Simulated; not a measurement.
# ZnO2: the cost of one run

Method: DFT PBEsol, scalar-relativistic, plane waves, PAW.

17 further runs of the same task are left out: 17 set aside as unsound or not needed.

**1. The starting structure**

The structure is cubic, space group Pa-3 (No. 205). Conventional cell: a = 4.868 Å, b = 4.868 Å, c = 4.868 Å, α = 90.00°, β = 90.00°, γ = 90.00°. Zn (site symmetry -3) has 6 O at 2.10 Å as nearest neighbours. O (site symmetry 3) has 1 O at 1.47 Å and 3 Zn at 2.10 Å as nearest neighbours.

Structure file:

```xyz
12
Lattice="4.8684 0.0000 0.0000 0.0000 4.8684 0.0000 0.0000 0.0000 4.8684" Properties=species:S:1:pos:R:3 pbc="T T T"
Zn    0.0000    2.4342    2.4342
Zn    2.4342    2.4342    0.0000
Zn    2.4342    0.0000    2.4342
Zn    0.0000    0.0000    0.0000
O     2.0084    0.4258    4.4426
O     0.4258    4.4426    2.0084
O     4.4426    2.0084    0.4258
O     2.8600    2.8600    2.8600
O     2.0084    2.0084    2.0084
O     0.4258    2.8600    4.4426
O     4.4426    0.4258    2.8600
O     2.8600    4.4426    0.4258
```

It goes back to an entry of the Materials Project, which need not be the stable form.

It is the result of an earlier relaxation at this level (volume 9.62 Å³/atom; gap on the mesh: 2.23 eV).

**2. What is varied**

The energy is mapped over volume and the cell's shape.

The axes are (1) volume per atom: 7 values from 8.846 to 10.385 Å³; (2) length along [111] over the lengths across it, relative to the cubic cell: 7 values from 0.834 to 1.200.

Nothing else is relaxed (fractional coordinates fixed). Energies count from the relaxed crystal. Points are written as (first, second).

**3. The run at (8.846 Å³, 0.834)**

Contents of input.yaml:

```yaml
crystal:
  lattice:
    - [4.7519746389, -0.2790544113, -0.2790544113]
    - [-0.2790544113, 4.7519746389, -0.2790544113]
    - [-0.2790544113, -0.2790544113, 4.7519746389]
  atoms:
    - { symbol: Zn, position: [0.0, 0.5, 0.5] }
    - { symbol: Zn, position: [0.5, 0.5, 0.0] }
    - { symbol: Zn, position: [0.5, 0.0, 0.5] }
    - { symbol: Zn, position: [0.0, 0.0, 0.0] }
    - { symbol: O, position: [0.4125424087, 0.0874575913, 0.9125424087] }
    - { symbol: O, position: [0.0874575913, 0.9125424087, 0.4125424087] }
    - { symbol: O, position: [0.9125424087, 0.4125424087, 0.0874575913] }
    - { symbol: O, position: [0.5874575913, 0.5874575913, 0.5874575913] }
    - { symbol: O, position: [0.4125424087, 0.4125424087, 0.4125424087] }
    - { symbol: O, position: [0.0874575913, 0.5874575913, 0.9125424087] }
    - { symbol: O, position: [0.9125424087, 0.0874575913, 0.5874575913] }
    - { symbol: O, position: [0.5874575913, 0.9125424087, 0.0874575913] }
basis:
  ecutwfc: 520.0
kpoints:
  mp_grid: { grid: [6, 6, 6] }
hamiltonian:
  xc: pbesol
  pseudopotentials: { kind: paw, paw: { folder: soft_1 } }
scf:
  occupations: { method: gaussian, width: 0.05 }
output:
  forces: true
  stress: true
  eigenvalues: true
  write_density: true
  write_potential: true
  elf: true
  volumetric_format: npy
```

On the command line:

```
dft run input.yaml --threads 4 --pin off --max-ram 8192MiB --backend cpu --events-out ev --progress --plain --runs-dir out
```

Q: Estimate wall time and peak memory on 4 threads of Arm Neoverse N1, shared host.

About 18 s, with a peak of 0.65 GiB.
